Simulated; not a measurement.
# Si2Mo: properties at the relaxed cell

Aim: for Si2Mo, compute bands, density of states and charges and compare with the cell as listed.

Method: DFT PBE, scalar-relativistic, plane waves, PAW.

2 further runs of the same task are left out: 1 that didn't finish, 1 set aside as unsound or not needed.

### 1 The starting structure

It takes space group I4/mmm (No. 139, tetragonal). The conventional cell has a = 3.217 Å, b = 3.217 Å, c = 7.873 Å, α = 90.00°, β = 90.00°, γ = 90.00°. Si (site symmetry 4mm) is surrounded by 5 Si at 2.60 to 2.64 Å and 5 Mo at 2.62 to 2.64 Å. Mo (site symmetry 4/mmm) has 10 Si at 2.62 to 2.64 Å as nearest neighbours.

As a file:

```cif
data_structure
_symmetry_space_group_name_H-M 'I4/mmm'
_symmetry_Int_Tables_number 139
_cell_length_a 3.2168
_cell_length_b 3.2168
_cell_length_c 7.8730
_cell_angle_alpha 90.000
_cell_angle_beta 90.000
_cell_angle_gamma 90.000
_cell_volume 81.47
loop_
_atom_site_label
_atom_site_type_symbol
_atom_site_symmetry_multiplicity
_atom_site_Wyckoff_symbol
_atom_site_fract_x
_atom_site_fract_y
_atom_site_fract_z
_atom_site_occupancy
Si1 Si 4 e 0.00000 0.00000 0.33510 1
Mo1 Mo 2 a 0.00000 0.00000 0.00000 1
```

It is the result of an earlier relaxation at this level (volume 13.58 Å³/atom; gap on the mesh: none (metal)).

### 2 Electronic structure at the relaxed geometry

input.yaml reads:

```yaml
crystal:
  lattice:
    - [-1.6084236815, 1.6084236815, 3.9365100056]
    - [1.6084236815, -1.6084236815, 3.9365100056]
    - [1.6084236815, 1.6084236815, -3.9365100056]
  atoms:
    - { symbol: Si, position: [0.3350991396, 0.3350991396, 0.0] }
    - { symbol: Si, position: [0.6649008604, 0.6649008604, 0.0] }
    - { symbol: Mo, position: [0.0, 0.0, 0.0] }
basis:
  ecutwfc: 420
kpoints:
  mp_grid: { grid: [18, 18, 18] }
  band_path:
    path:
      - [[0.0, 0.0, 0.0], [0.0, 0.0, 0.5], [0.25, 0.25, 0.25], [0.0, 0.5, 0.0], [0.0, 0.0, 0.0], [0.5, 0.5, -0.5], [0.29173671, 0.70826329, -0.29173671]]
      - [[-0.29173671, 0.29173671, 0.29173671], [0.0, 0.0, 0.0]]
      - [[0.0, 0.0, 0.5], [-0.08347342, 0.08347342, 0.5]]
      - [[0.5, 0.5, -0.08347342], [0.5, 0.5, -0.5]]
    npoints: 14
hamiltonian:
  xc: pbe
scf:
  occupations: { method: gaussian, width: 0.1 }
  n_extra_bands: 7
output:
  forces: true
  stress: true
  eigenvalues: true
  populations: true
  dos: { projected: true, de: 0.02, nscf_kmesh: { grid: [27, 27, 27] } }
  bader: true
  write_density: true
  write_potential: true
  elf: true
  volumetric_format: npy
```

Launch:

```console
> dft run input.yaml --threads 1 --pin off --max-ram 2560MiB --backend cpu --events-out ev --progress --plain --runs-dir out
```

The log of the run:

```text
Warning: RAYON_NUM_THREADS=1 ignored (pool sized by the plan → 1); use --threads N
scf.n_extra_bands = 7 over 11 filled bands (N_el = 22.0): the run solves 18 bands
Engine: dft, aarch64-unknown-linux-gnu
Pseudopotentials: kind: paw
Pseudopotential: Si, paw, valence charge 4, recommended cutoff 420 eV (normal), Si.paw
Pseudopotential: Mo, paw, valence charge 14, recommended cutoff 420 eV (normal), Mo.paw
Functional definition: PBE
  parameter kappa = 0.804
  parameter beta = 0.06672455060314922
  exchange = pbe_x(kappa = kappa, mu = beta*pi^2/3)
  correlation = pbe_c(beta = beta)
Crystal: 3 atoms, lattice volume = 40.735 Å³
Basis set: ecut = 420 eV, 793 PW (Γ), exchange–correlation on 64×64×64 points (8 copies of the dense FFT grid, shifted against one another)
Bands: 18, of which v1, the nominal top of the filled ones, is band 11 counted from 1 (10 counted from 0)
Symmetry: 16 space group operations
Space group: I4/mmm (ITA 139), of the structure as read, at distance tolerance 3.4e-5 Å
k-points: 480 of 5832
Non-local potential: Si, projectors of the file, l = 0: 2, l = 1: 2, l = 2: 2
Non-local potential: Mo, projectors of the file, l = 0: 3, l = 1: 2, l = 2: 2, l = 3: 1
PAW form: soft (Blöchl's): semilocal exchange-correlation on the pseudo side does not see the compensation charge
PAW one-centre angular grid: Si, 110 points (default); XC on 64 Gauss nodes
PAW one-centre angular grid: Mo, 590 points (default); XC on 64 Gauss nodes
Initial density: superposition of atomic densities (neutral atoms: chi_scale 0, normalization atom), corrected by the library's trained network
Initial wavefunctions: pseudopotential atomic-orbital guess
Functional: x = pbe(κ = 0.804, μ = 0.2195149727645171), c = pbe(β = 0.06672455060314922)
SCF iter   1: F=—  HF=-6229.127275 eV  |F-HF|=—  |Δ(HF+E_count)|=         —  Δρ=4.42e-3  dr2=7.03e-3  ethr=1.77e-3  ⟨swp⟩=5.2  Hψ=47603  notcnv=0  defer=5
preconditioner: auto → Kerker (q_TF=auto, 2.462 Å⁻¹)  [metal: Δε(μ)=0.087 eV  Ē_g=9.331 eV  σ=0.100 eV  W_gap=0.40  n_scr=10 (ndim 8)  ℏωp=21.8 eV  f_vac=0.000  D(μ)=0.22/eV (n_scr^D=0)]
SCF iter   2: F=—  HF=-6229.126509 eV  |F-HF|=—  |Δ(HF+E_count)|=   7.67e-4  Δρ=2.46e-3  dr2=2.76e-3  ethr=3.19e-5  ⟨swp⟩=1.0  Hψ=12507  notcnv=0  defer=5
SCF iter   3: F=—  HF=-6229.126044 eV  |F-HF|=—  |Δ(HF+E_count)|=   4.65e-4  Δρ=2.59e-4  dr2=2.46e-5  ethr=1.26e-5  ⟨swp⟩=2.5  Hψ=12465  notcnv=0  defer=5
SCF iter   4: F=—  HF=-6229.126043 eV  |F-HF|=—  |Δ(HF+E_count)|=   1.18e-6  Δρ=6.04e-5  dr2=2.14e-6  ethr=1.12e-7  ⟨swp⟩=2.7  Hψ=13091  notcnv=0  defer=5
iter 5 did not close the SCF: its close was put off for the readings that it lacked (scf_convergence_deferred on its scf_iter line)
SCF iter   5: F=-6229.126042 eV  HF=-6229.126042 eV  |F-HF|=1.45e-9  |Δ(HF+E_count)|=   4.36e-7  Δρ=1.22e-5  dr2=3.62e-8  ethr=9.72e-9  ⟨swp⟩=2.4  Hψ=10702  notcnv=0  defer=5
SCF iter   6: F=-6229.126042 eV  HF=-6229.126042 eV  |F-HF|=1.46e-10  |Δ(HF+E_count)|=   4.94e-9  Δρ=1.67e-6  dr2=6.76e-10  ethr=1.65e-10  ⟨swp⟩=8.3  Hψ=52234  notcnv=0
SCF 1 converged in 6 iterations: F = -6229.126042 eV  dr2 = 6.76e-10
NSCF: frozen V_eff on 130 k-points
NSCF: frozen V_eff on 1470 k-points
SCF converged after 6 iterations
Free energy (F): -6229.126042 eV
Harris-Foulkes:  -6229.126042 eV  (|F-HF|=1.46e-10)
Internal energy: -6229.124883 eV  (E = F + TS)
E sigma→0 (E₀):  -6229.125462 eV
Entropy (-TS):   -0.001160 eV (-0.387 meV/atom)
Fermi energy:    15.741710 eV
--- Per-component energies (eV) ---
  E_band       = -51.146347
  E_kinetic    = 530.210601
  E_local      = -1158.020912  (includes V_loc(G=0)·N_el)
  E_nonlocal   = 192.518364
  E_hartree    = 430.656865
  E_xc         = -298.079034
  E_vxc        = -328.299662  (∫ρ·V_xc dr)
  E_paw        = -4226.711107  (= ΣΔE_a)
  E_vpaw       = -148.868628  (= ΣTr[D̂ρ^β])
  E_aug_tail   = 0.000040  (compensation charges beyond the density's cutoff)
  E_ewald      = -1699.699699
  E_smearing   = -0.001160  (= −TS)
  E_closure    = 0.000000  (closes the sum)
  Σ components = -6229.126042   (vs F -6229.126042, Δ=0.00e0)
--- Forces (eV/Å), atoms counted from 1 ---
  atom   1  Si     0.00000000    -0.00000000    -0.00025753
  atom   2  Si     0.00000000    -0.00000000     0.00025753
  atom   3  Mo    -0.00000000     0.00000000     0.00000000
  max |Σ_I F_I| component: 3.47e-17 eV/Å
--- Stress (GPa, compression-positive) ---
        0.007282      -0.000000       0.000000
       -0.000000       0.007282       0.000000
        0.000000      -0.000000       0.004556
  P = ⅓ Tr σ = 0.0064 GPa (0.064 kbar)
--- Band table (eV; the first three rows and the last of 480) ---
  k-point 0: bands = ["-44.9918", "-19.1322", "-19.0624", "-19.0624", "2.4220", "9.4372", "12.3205", "12.7532", "13.1595", "13.1595", "16.0991", "18.8179", "18.9886", "19.2144", "19.2144", "19.7695", "20.7908", "20.7908"]
  k-point 1: bands = ["-44.9908", "-19.1308", "-19.0697", "-19.0686", "2.5167", "9.5217", "11.9528", "12.7779", "12.9170", "13.5634", "15.7349", "18.4943", "19.0741", "19.1593", "19.2604", "20.0030", "21.0031", "21.2509"]
  k-point 2: bands = ["-44.9879", "-19.1267", "-19.0902", "-19.0865", "2.7967", "9.7576", "11.4298", "12.3290", "12.8555", "14.1292", "14.8648", "18.0300", "19.0020", "19.3690", "19.3995", "20.2562", "21.7742", "22.1389"]
  k-point 479: bands = ["-44.9913", "-19.1548", "-19.0640", "-19.0640", "4.2949", "5.7112", "12.2875", "13.5934", "15.1746", "15.1746", "15.2606", "15.2606", "16.2296", "20.4361", "20.7311", "21.7681", "23.8913", "24.7005"]
--- Löwdin populations: 3 sites ---
  site symbol       q [e]
     0     Si      3.8640
     1     Si      3.8640
     2     Mo     14.0645
  spilling = 0.009435 (of n_electrons = 22.000000)
--- Bader charges: 3 sites ---
  site symbol  charge [e]  shift [e]
     0     Si     -0.0706     0.0021
     1     Si     -0.0704     0.0021
     2     Mo      0.1411     0.0042
  estimated error of the sums over rays = 5.9e-4 e
```

Run time: 73 s. Hardware: 1 thread of Arm Neoverse V2, shared host; peak memory 0.84 GiB.

By site:

```csv
atom,Löwdin electrons,Bader charge (e),Bader volume (Å³)
Si1,3.86,-0.07,13.0
Si2,3.86,-0.07,13.0
Mo3,14.06,+0.14,14.7
```

The Löwdin counts miss 0.21 of the 22 electrons, which the atomic orbitals do not span, so they are no charges.

From bands.tsv, the levels nearest the Fermi level at the path's corners, in eV from the Fermi level:

```
point  band 8  band 9  band 10  band 11  band 12  band 13  band 14  band 15
    Γ   -2.99   -2.58    -2.58     0.36     3.08     3.25     3.47     3.47
    X   -5.20   -4.38    -3.00    -1.22     2.26     2.67     3.10     3.31
    P   -6.14   -2.71    -2.06    -2.06     0.28     2.26     3.99     3.99
    N   -4.45   -2.54    -2.52    -0.49     2.21     3.08     3.97     4.17
    Γ   -2.99   -2.58    -2.58     0.36     3.08     3.25     3.47     3.47
    M   -2.15   -0.57    -0.57    -0.48    -0.48     0.49     4.69     4.99
    S   -2.74   -2.45    -2.23    -0.40     1.51     3.01     3.62     4.44
   S0   -2.74   -2.45    -2.23    -0.40     1.51     3.01     3.62     4.44
    Γ   -2.99   -2.58    -2.58     0.36     3.08     3.25     3.47     3.47
    X   -5.20   -4.38    -3.00    -1.22     2.26     2.67     3.10     3.31
    R   -4.39   -3.79    -2.87    -1.79     1.75     2.01     2.55     4.78
    G   -4.39   -3.79    -2.87    -1.79     1.75     2.01     2.55     4.78
    M   -2.15   -0.57    -0.57    -0.48    -0.48     0.49     4.69     4.99
```

States per cell in windows of 1 eV, from dos.tsv and pdos.tsv (zero at the Fermi level):

```csv
from,to,total,Si 3s,Si 3p,Mo 4d
-8,-7,0.62,0.22,0.22,0.17
-7,-6,0.65,0.10,0.35,0.17
-6,-5,1.24,0.07,0.80,0.30
-5,-4,0.85,0.13,0.40,0.28
-4,-3,1.59,0.16,0.56,0.76
-3,-2,3.67,0.16,1.28,2.10
-2,-1,1.70,0.06,0.64,0.93
-1,0,0.71,0.01,0.10,0.58
0,1,0.59,0.08,0.16,0.33
1,2,1.65,0.21,0.40,0.94
2,3,1.98,0.34,0.53,0.96
3,4,1.92,0.24,0.60,0.61
4,5,1.96,0.23,0.76,0.44
```

The solved bands begin to run out at 5.0 eV, so nothing above is shown.

Below -8 eV lie 11 or so more states.

The maps below are laid out on this run's own conventional cell (a, b, c = 3.217, 3.217, 7.873 Å).

Density in a lattice plane of the grid's cell (edges 3.22 and 7.87 Å, at 0.000 of the third edge), which holds Si and Mo.

Ten even steps from ' ' (0.06 e/Å³) to '@' (6.30 e/Å³):
```
@@##--          --##
::..              ..
                    
                    
                    
                    
                    
                    
                    
                    
                    
                    
                    
                    
                    
                    
                    
::..              ..
@@##--          --##
@@@@++..      ..++@@
```
Columns run along the first of these edges and rows up along the second, over one cell in 10 and 20 even steps from the bottom left corner. Atoms in the plane (fractional): Si at (0.00, 0.34), Si at (0.00, 0.66), Mo at (0.00, 0.00).

ELF in the same plane.

Ten even steps from ' ' (0.11) to '@' (0.73):
```
@@@@##....==....##@@
**++::..--==--..::++
::::::----------::::
@@@@##==..  ..==##@@
%%@@%%==..  ..==%%@@
--::==++::  ::++==::
++::++##++--++##++::
..==%%%%**==**%%%%==
**####**++==++**####
++++++++==--==++++++
**####**++==++**####
..==%%%%**==**%%%%==
++::++##++--++##++::
--::==++::  ::++==::
%%@@%%==..  ..==%%@@
@@@@##==..  ..==##@@
::::::----------::::
**++::..--==--..::++
@@@@##....==....##@@
::##%%::..--..::%%##
```
Columns run along the first of these edges and rows up along the second, over one cell in 10 and 20 even steps from the bottom left corner. Atoms in the plane (fractional): Si at (0.00, 0.34), Si at (0.00, 0.66), Mo at (0.00, 0.00).

Both are smooth fields of the valence electrons: close to the nuclei they are not physical.

The highest ELF values outside the cores: 0.78 on the Si–Mo line, 0.9 Å from Si.

[end of part 1 of 2]
